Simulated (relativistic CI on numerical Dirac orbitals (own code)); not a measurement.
**As VI (As⁵⁺): levels and lines**

What are the lowest levels and the strongest lines of As⁵⁺? One CI run answers it; further runs change one setting each.

Program: relativistic CI on numerical Dirac orbitals (own code) version 3. Level of theory: Dirac-Coulomb-Breit CI, KLI orbitals optimised for each configuration, model QED (radiative potential, 1s self-energy scaled to tabulated hydrogen-like ionisation energies), valence Slater integrals scaled by 0.85, P86 correlation energy added to each configuration. These are calculated values, not measurements, unless marked.

**Measured values to compare with.**

From NIST: ionisation energy of As⁵⁺ 121.19 ± 0.06 eV.

The results are compared with them further down.

**1. The atom as given**

```
ion                       : As⁵⁺ (As VI)
nuclear charge            : 33
electrons                 : 28
isotope                   : A = 75
first configuration typed : [Ar] 3d10
```

Outer shells as boxes (Hund's rule):

first configuration typed
```
[Ar] core
3d [↑↓][↑↓][↑↓][↑↓][↑↓]
```

**2. Base run**

The run's settings:

```ini
atom As  Z=33  charge=5  electrons=28
nucleus A=75  rms_radius_fm=4.0968
hamiltonian dirac-coulomb  breit=on  qed=on  c_scale=1
orbitals kli  potential=per-configuration
slater_scale 0.85
correlation p86
mixing on
configurations
  [Ar] 3d10
  [Ar] 3d9 4s
  [Ar] 3d9 4p
  [Ar] 3d9 4d
  [Ar] 3d9 5s
  [Ar] 3d9 5p
  [Ar] 3d9 4f
  [Ar] 3d8 4s2
  [Ar] 3d9 5d
  [Ar] 3d9 6s
  [Ar] 3d9 6p
  [Ar] 3d9 5f
  [Ar] 3d9 5g
  [Ar] 3d8 4s 4p
  [Ar] 3d9 6d
  [Ar] 3d9 6f
  [Ar] 3d8 4p2
  [Ar] 3d8 4s 4d
  [Ar] 3d8 4p 4d
end
```

On the command line:

```console
> python run_levels.py task.json out
```

task.json lists these runs, among others, and the program works through them in turn.

The program writes no log. Results of the run, from its result record (rounded, main fields):

```text
{
  "status": "converged",
  "levels [i, E_cm, J2, conf, term, w_term, jj, w_jj, g, tau_s]": [
    [0, 0, 0, "3d10", "1S", 0.9996, "closed", 0.9996, "-", "-"],
    [1, 330816.59, 6, "3d9 4s", "3D", 0.9987, "3d5/2^5 4s", 0.9987, 1.333, "-"],
    [2, 332742.66, 4, "3d9 4s", "3D", 0.7836, "3d5/2^5 4s", 0.8446, 1.13, 6.146e-05],
    [3, 336403.95, 2, "3d9 4s", "3D", 0.9987, "3d3/2^3 3d5/2^6 4s", 0.9987, 0.4976, 0.6417],
    [4, 339351.63, 4, "3d9 4s", "1D", 0.7833, "3d3/2^3 3d5/2^6 4s", 0.8445, 1.035, 1.588e-05],
    [5, 434830.75, 4, "3d9 4p", "3P*", 0.9397, "3d5/2^5 4p1/2", 0.7111, 1.478, 4.767e-10],
    [6, 438620.88, 6, "3d9 4p", "3F*", 0.6422, "3d5/2^5 4p1/2", 0.9283, 1.072, 4.581e-10],
    [7, 440055.51, 2, "3d9 4p", "3P*", 0.95, "3d5/2^5 4p3/2", 0.4517, 1.455, 4.006e-10],
    [8, 441673.32, 8, "3d9 4p", "3F*", 0.9991, "3d5/2^5 4p3/2", 0.9991, 1.25, 3.995e-10],
    [9, 442522.37, 4, "3d9 4p", "3F*", 0.9309, "3d3/2^3 3d5/2^6 4p1/2", 0.7801, 0.7033, 4.46e-10],
    [10, 443199.98, 0, "3d9 4p", "3P*", 0.9991, "3d3/2^3 3d5/2^6 4p3/2", 0.9991, "-", 4.342e-10],
    [11, 447527.68, 4, "3d9 4p", "1D*", 0.6471, "3d5/2^5 4p3/2", 0.6147, 1.054, 3.905e-10],
    [12, 447531.25, 6, "3d9 4p", "1F*", 0.4834, "3d5/2^5 4p3/2", 0.7699, 1.153, 3.854e-10],
    [13, 449829.85, 6, "3d9 4p", "3D*", 0.5002, "3d3/2^3 3d5/2^6 4p3/2", 0.7476, 1.19, 3.801e-10],
    [14, 450591.26, 2, "3d9 4p", "1P*", 0.7291, "3d3/2^3 3d5/2^6 4p1/2", 0.7236, 0.8643, 4.316e-11],
    [15, 452455.46, 2, "3d9 4p", "3D*", 0.6907, "3d3/2^3 3d5/2^6 4p3/2", 0.6693, 0.677, 1.004e-10],
    [16, 453400.42, 4, "3d9 4p", "3D*", 0.6014, "3d3/2^3 3d5/2^6 4p3/2", 0.8961, 1.095, 3.67e-10],
    [17, 592941.71, 2, "3d9 4d", "3S", 0.9048, "3d5/2^5 4d3/2", 0.505, 1.945, 9.5e-11],
    [18, 598403.57, 10, "3d9 4d", "3G", 0.9996, "3d5/2^5 4d5/2", 0.9996, 1.2, 9.477e-11],
    [19, 598622.91, 8, "3d9 4d", "3G", 0.6259, "3d5/2^5 4d3/2", 0.9446, 1.033, 9.108e-11],
    [20, 598945.65, 4, "3d9 4d", "3P", 0.7584, "3d5/2^5 4d3/2", 0.6211, 1.416, 9.079e-11],
    [21, 599004.98, 2, "3d9 4d", "1P", 0.5163, "3d5/2^5 4d5/2", 0.5548, 1.049, 9.709e-11],
    [22, 600701.69, 6, "3d9 4d", "3D", 0.8335, "3d5/2^5 4d5/2", 0.5185, 1.282, 9.367e-11],
    [23, 601526.95, 6, "3d9 4d", "3G", 0.5352, "3d5/2^5 4d5/2", 0.3867, 0.8983, 9.241e-11],
    [24, 601632.95, 0, "3d9 4d", "3P", 0.9964, "3d3/2^3 3d5/2^6 4d3/2", 0.5494, "-", 9.033e-11],
    [25, 602293.27, 4, "3d9 4d", "3D", 0.466, "3d5/2^5 4d5/2", 0.4902, 1.104, 9.376e-11],
    [26, 602369.35, 8, "3d9 4d", "3F", 0.5852, "3d5/2^5 4d5/2", 0.8682, 1.152, 9.528e-11],
    [27, 602863.3, 2, "3d9 4d", "3P", 0.5379, "3d3/2^3 3d5/2^6 4d5/2", 0.6189, 1.358, 9.585e-11],
    [28, 604795.98, 6, "3d9 4d", "3G", 0.433, "3d3/2^3 3d5/2^6 4d3/2", 0.6891, 0.9091, 9.129e-11],
    [29, 605258.22, 2, "3d9 4d", "3D", 0.8006, "3d3/2^3 3d5/2^6 4d3/2", 0.7178, 0.6492, 9.31e-11],
    [30, 605702.75, 8, "3d9 4d", "3F", 0.4042, "3d3/2^3 3d5/2^6 4d5/2", 0.8622, 1.114, 9.517e-11],
    [31, 607271.62, 4, "3d9 4d", "3F", 0.3466, "3d3/2^3 3d5/2^6 4d5/2", 0.8448, 0.973, 9.524e-11],
    [32, 608388.08, 6, "3d9 4d", "3F", 0.5198, "3d3/2^3 3d5/2^6 4d5/2", 0.9119, 1.076, 9.512e-11],
    [33, 608612.29, 4, "3d9 4d", "3F", 0.5057, "3d3/2^3 3d5/2^6 4d3/2", 0.9523, 0.8389, 9.131e-11],
    [34, 645715.56, 0, "3d9 4d", "1S", 0.8868, "3d5/2^5 4d5/2", 0.485, "-", 5.777e-11],
    "... 327 more rows left out ..."
  ],
  "lines, the strongest and those to the lowest levels [upper, lower, type, S_au, A_per_s, branching]": [
    [2, 0, "E2", 0.1781, 1.627e+04, 1],
    [4, 0, "E2", 0.6245, 6.295e+04, 0.9999],
    [18, 8, "E1", 14.88, 1.055e+10, 1],
    [19, 6, "E1", 10.87, 1.002e+10, 0.9128],
    [30, 13, "E1", 11.04, 9.409e+09, 0.8954],
    [56, 18, "E1", 29.77, 8.655e+09, 0.9999],
    [57, 19, "E1", 23.96, 8.219e+09, 0.9506],
    [65, 0, "E1", 0.09802, 2.508e+10, 0.7531],
    [68, 30, "E1", 23.79, 7.931e+09, 0.929],
    [73, 0, "E1", 0.3144, 8.258e+10, 0.9183],
    [137, 0, "E1", 0.07192, 2.615e+10, 0.9047],
    [141, 56, "E1", 52.57, 5.704e+09, 0.9999],
    [165, 0, "E1", 0.191, 7.102e+10, 0.9634],
    [229, 51, "E1", 15.03, 6.941e+09, 0.9946],
    [231, 1, "E1", 0.3685, 1.525e+10, 0.5593],
    [254, 0, "E1", 0.0635, 2.754e+10, 0.8726],
    [264, 0, "E1", 0.1396, 6.177e+10, 0.9441],
    [275, 4, "E1", 0.2239, 1.083e+10, 0.5216]
  ],
  "n_levels_all": 913,
  "total_energy [Ha]": -2253.326009,
  "configurations [conf, odd, states, E_av_cm, breit_Ha, qed_Ha, corr_Ha]": [
    ["3d10", 0, 1, 385.366, 1.053, 0.7085, -1.629],
    ["3d9 4s", 0, 20, 335041, 1.054, 0.7096, -1.593],
    ["3d9 4p", 1, 60, 445554, 1.054, 0.7088, -1.589],
    ["3d9 4d", 0, 100, 603245, 1.053, 0.7088, -1.587],
    ["3d9 5s", 0, 20, 653246, 1.054, 0.709, -1.589],
    ["3d9 5p", 1, 60, 694870, 1.054, 0.7088, -1.587],
    ["3d9 4f", 1, 140, 724880, 1.053, 0.7088, -1.572],
    ["3d8 4s2", 0, 45, 742430, 1.055, 0.7107, -1.57],
    ["3d9 5d", 0, 100, 758850, 1.053, 0.7088, -1.584],
    ["3d9 6s", 0, 20, 779939, 1.053, 0.7089, -1.586],
    ["3d9 6p", 1, 60, 800136, 1.053, 0.7088, -1.585],
    ["3d9 5f", 1, 140, 814640, 1.053, 0.7088, -1.572],
    ["3d9 5g", 0, 180, 816900, 1.053, 0.7088, -1.572],
    ["3d8 4s 4p", 1, 540, 843959, 1.055, 0.7099, -1.568],
    "... 5 more rows left out ..."
  ],
  "radial 3d9 4s [Ha, bohr]": {"<r^-3>(3d)": 18.208, "<r^1>(3d)": 0.63724, "<r^2>(3d)": 0.49945, "<r^4>(3d)": 0.52136, "zeta(3d)": 0.010181, "<r^1>(4s)": 1.5822, "<r^2>(4s)": 2.8185, "<r^4>(4s)": 11.674, "G2(3d,4s)": 0.069838},
  "ionisation_energy [eV]": 120.551
}
```

Wall time 1.5 s (1 thread, shared host).

Lowest levels:

```
                              level  energy (cm⁻¹)  LS purity (%)  jj purity (%)  radiative lifetime (s)
                           3d10 1S0            0.0            100            100                       -
                         3d9 4s 3D3         330817            100            100                       -
                         3d9 4s 3D2         332743             78             84                 6.1e-05
                         3d9 4s 3D1         336404            100            100                    0.64
                         3d9 4s 1D2         339352             78             84                 1.6e-05
                        3d9 4p 3P°2         434831             94             71                 4.8e-10
        3d9 4p [3d5/2^5 4p1/2] J=3°         438621             64             93                 4.6e-10
                        3d9 4p 3P°1         440056             95             45                   4e-10
                        3d9 4p 3F°4         441673            100            100                   4e-10
                        3d9 4p 3F°2         442522             93             78                 4.5e-10
                        3d9 4p 3P°0         443200            100            100                 4.3e-10
                        3d9 4p 1D°2         447528             65             61                 3.9e-10
        3d9 4p [3d5/2^5 4p3/2] J=3°         447531             48             77                 3.9e-10
3d9 4p [3d3/2^3 3d5/2^6 4p3/2] J=3°         449830             50             75                 3.8e-10
```

Where the configurations lie:

```
configuration  levels among the lowest 60  parity  lowest (cm⁻¹)  highest (cm⁻¹)
         3d10                           1    even            0.0             0.0
       3d9 4s                           4    even         330817          339352
       3d9 4p                          12     odd         434831          453400
       3d9 4d                          18    even         592942          645716
       3d9 5s                           4    even         650549          656837
       3d9 5p                          12     odd         689799          699974
      3d8 4s2                           2    even         715564          720490
       3d9 4f                           7     odd         720069          722494
```

Strongest E1 lines among the lowest 362 of 913 levels, by gA:

```
                              upper                               lower  wavelength (nm)   A (1/s)
                        3d9 4f 1P°1                            3d10 1S0            13.70  8.26e+10
                        3d9 5f 1P°1                            3d10 1S0            12.20   7.1e+10
3d9 6f [3d3/2^3 3d5/2^6 6f5/2] J=1°                            3d10 1S0            11.51  6.18e+10
                         3d9 4d 3G5                         3d9 4p 3F°4            63.80  1.06e+10
                        3d9 4f 3H°6                          3d9 4d 3G5            81.24  8.65e+09
                3d8 4s 4p 3D°3 (iv)                          3d9 4s 3D3            19.12  1.53e+10
        3d9 4f [3d5/2^5 4f5/2] J=5°          3d9 4d [3d5/2^5 4d3/2] J=4            81.28  8.22e+09
         3d9 4d [3d5/2^5 4d3/2] J=4         3d9 4p [3d5/2^5 4p1/2] J=3°            62.50     1e+10
3d9 4f [3d3/2^3 3d5/2^6 4f7/2] J=5°  3d9 4d [3d3/2^3 3d5/2^6 4d5/2] J=4            82.06  7.93e+09
                         3d9 5g 3I7                         3d9 4f 3H°6            107.6   5.7e+09
```

**3. Comparison with measurement**

Measured levels (Moore, Atomic Energy Levels, vol. II, NSRDS-NBS 35 (1971 reprint of NBS Circular 467, 1952); an old analysis), paired by configuration, J and term, in cm⁻¹ above the ground level:

```
     level  computed  measured  difference
  3d10 1S0         0         0          +0
3d9 4s 3D3    330817    331180        -363
3d9 4s 3D2    332743    333230        -487
3d9 4s 3D1    336404    336870        -466
3d9 4s 1D2    339352    340230        -878
```

**4. Correlation estimate lda-sx**

Changes to the settings of step 2:

```diff
@@ -5,3 +5,3 @@
 slater_scale 0.85
-correlation p86
+correlation lda-sx
 mixing on
```

Main fields:

```text
{
  "status": "converged",
  "levels [i, E_cm, J2, conf, term, w_term, w_jj]": [
    [0, 0, 0, "3d10", "1S", 0.9996, 0.9996],
    [1, 329991.88, 6, "3d9 4s", "3D", 0.9987, 0.9987],
    [2, 331918.14, 4, "3d9 4s", "3D", 0.7837, 0.8446],
    [3, 335579.27, 2, "3d9 4s", "3D", 0.9987, 0.9987],
    [4, 338527.6, 4, "3d9 4s", "1D", 0.7834, 0.8445],
    [5, 434558.29, 4, "3d9 4p", "3P*", 0.9397, 0.7111],
    [6, 438348.85, 6, "3d9 4p", "3F*", 0.6423, 0.9282],
    [7, 439783.09, 2, "3d9 4p", "3P*", 0.9501, 0.4517],
    [8, 441400.77, 8, "3d9 4p", "3F*", 0.9991, 0.9991],
    [9, 442250.01, 4, "3d9 4p", "3F*", 0.931, 0.7802],
    [10, 442927.46, 0, "3d9 4p", "3P*", 0.9991, 0.9991],
    [11, 447257.36, 4, "3d9 4p", "1D*", 0.647, 0.6147],
    [12, 447260.01, 6, "3d9 4p", "1F*", 0.4836, 0.7697],
    [13, 449558.53, 6, "3d9 4p", "3D*", 0.5005, 0.7473],
    [14, 450324.02, 2, "3d9 4p", "1P*", 0.7283, 0.724],
    [15, 452185.84, 2, "3d9 4p", "3D*", 0.6899, 0.6691],
    "... 346 more rows left out ..."
  ],
  "n_levels_all": 913,
  "total_energy [Ha]": -2254.3936601,
  "configurations [conf, odd, states, E_av_cm, breit_Ha, qed_Ha, corr_Ha]": [
    ["3d10", 0, 1, 385.471, 1.053, 0.7085, -2.697],
    ["3d9 4s", 0, 20, 334214, 1.054, 0.7096, -2.664],
    ["3d9 4p", 1, 60, 445281, 1.054, 0.7088, -2.658],
    ["3d9 4d", 0, 100, 605252, 1.053, 0.7088, -2.646],
    ["3d9 5s", 0, 20, 658649, 1.054, 0.709, -2.632],
    ["3d9 5p", 1, 60, 700260, 1.054, 0.7088, -2.631],
    ["3d9 4f", 1, 140, 726030, 1.053, 0.7088, -2.634],
    ["3d8 4s2", 0, 45, 741644, 1.055, 0.7107, -2.642],
    ["3d9 5d", 0, 100, 764024, 1.053, 0.7088, -2.628],
    ["3d9 6s", 0, 20, 786399, 1.053, 0.7089, -2.624],
    ["3d9 6p", 1, 60, 806492, 1.053, 0.7088, -2.624],
    ["3d9 5f", 1, 140, 817623, 1.053, 0.7088, -2.626],
    ["3d9 5g", 0, 180, 820975, 1.053, 0.7088, -2.621],
    ["3d8 4s 4p", 1, 540, 843352, 1.055, 0.7099, -2.638],
    "... 5 more rows left out ..."
  ],
  "ionisation_energy [eV]": 121.129
}
```

Wall time 1.5 s (1 thread, shared host).

Shifts of the excitation energies against the main run, counted from its lowest level (cm⁻¹):

```
                      level  main run   shift
                 3d9 4s 3D3    330817  -824.7
                 3d9 4s 3D2    332743  -824.5
                 3d9 4s 3D1    336404  -824.7
                 3d9 4s 1D2    339352  -824.0
                3d9 4p 3P°2    434831  -272.5
3d9 4p [3d5/2^5 4p1/2] J=3°    438621  -272.0
                3d9 4p 3P°1    440056  -272.4
                3d9 4p 3F°4    441673  -272.5
                3d9 4p 3F°2    442522  -272.4
                3d9 4p 3P°0    443200  -272.5
                3d9 4p 1D°2    447528  -270.3
3d9 4p [3d5/2^5 4p3/2] J=3°    447531  -271.2
```

(Part 1 of 2 ends here.)

Hardware for the timed runs behind this: one thread of Arm Neoverse V2 (where recorded). Some machines were shared with other jobs.
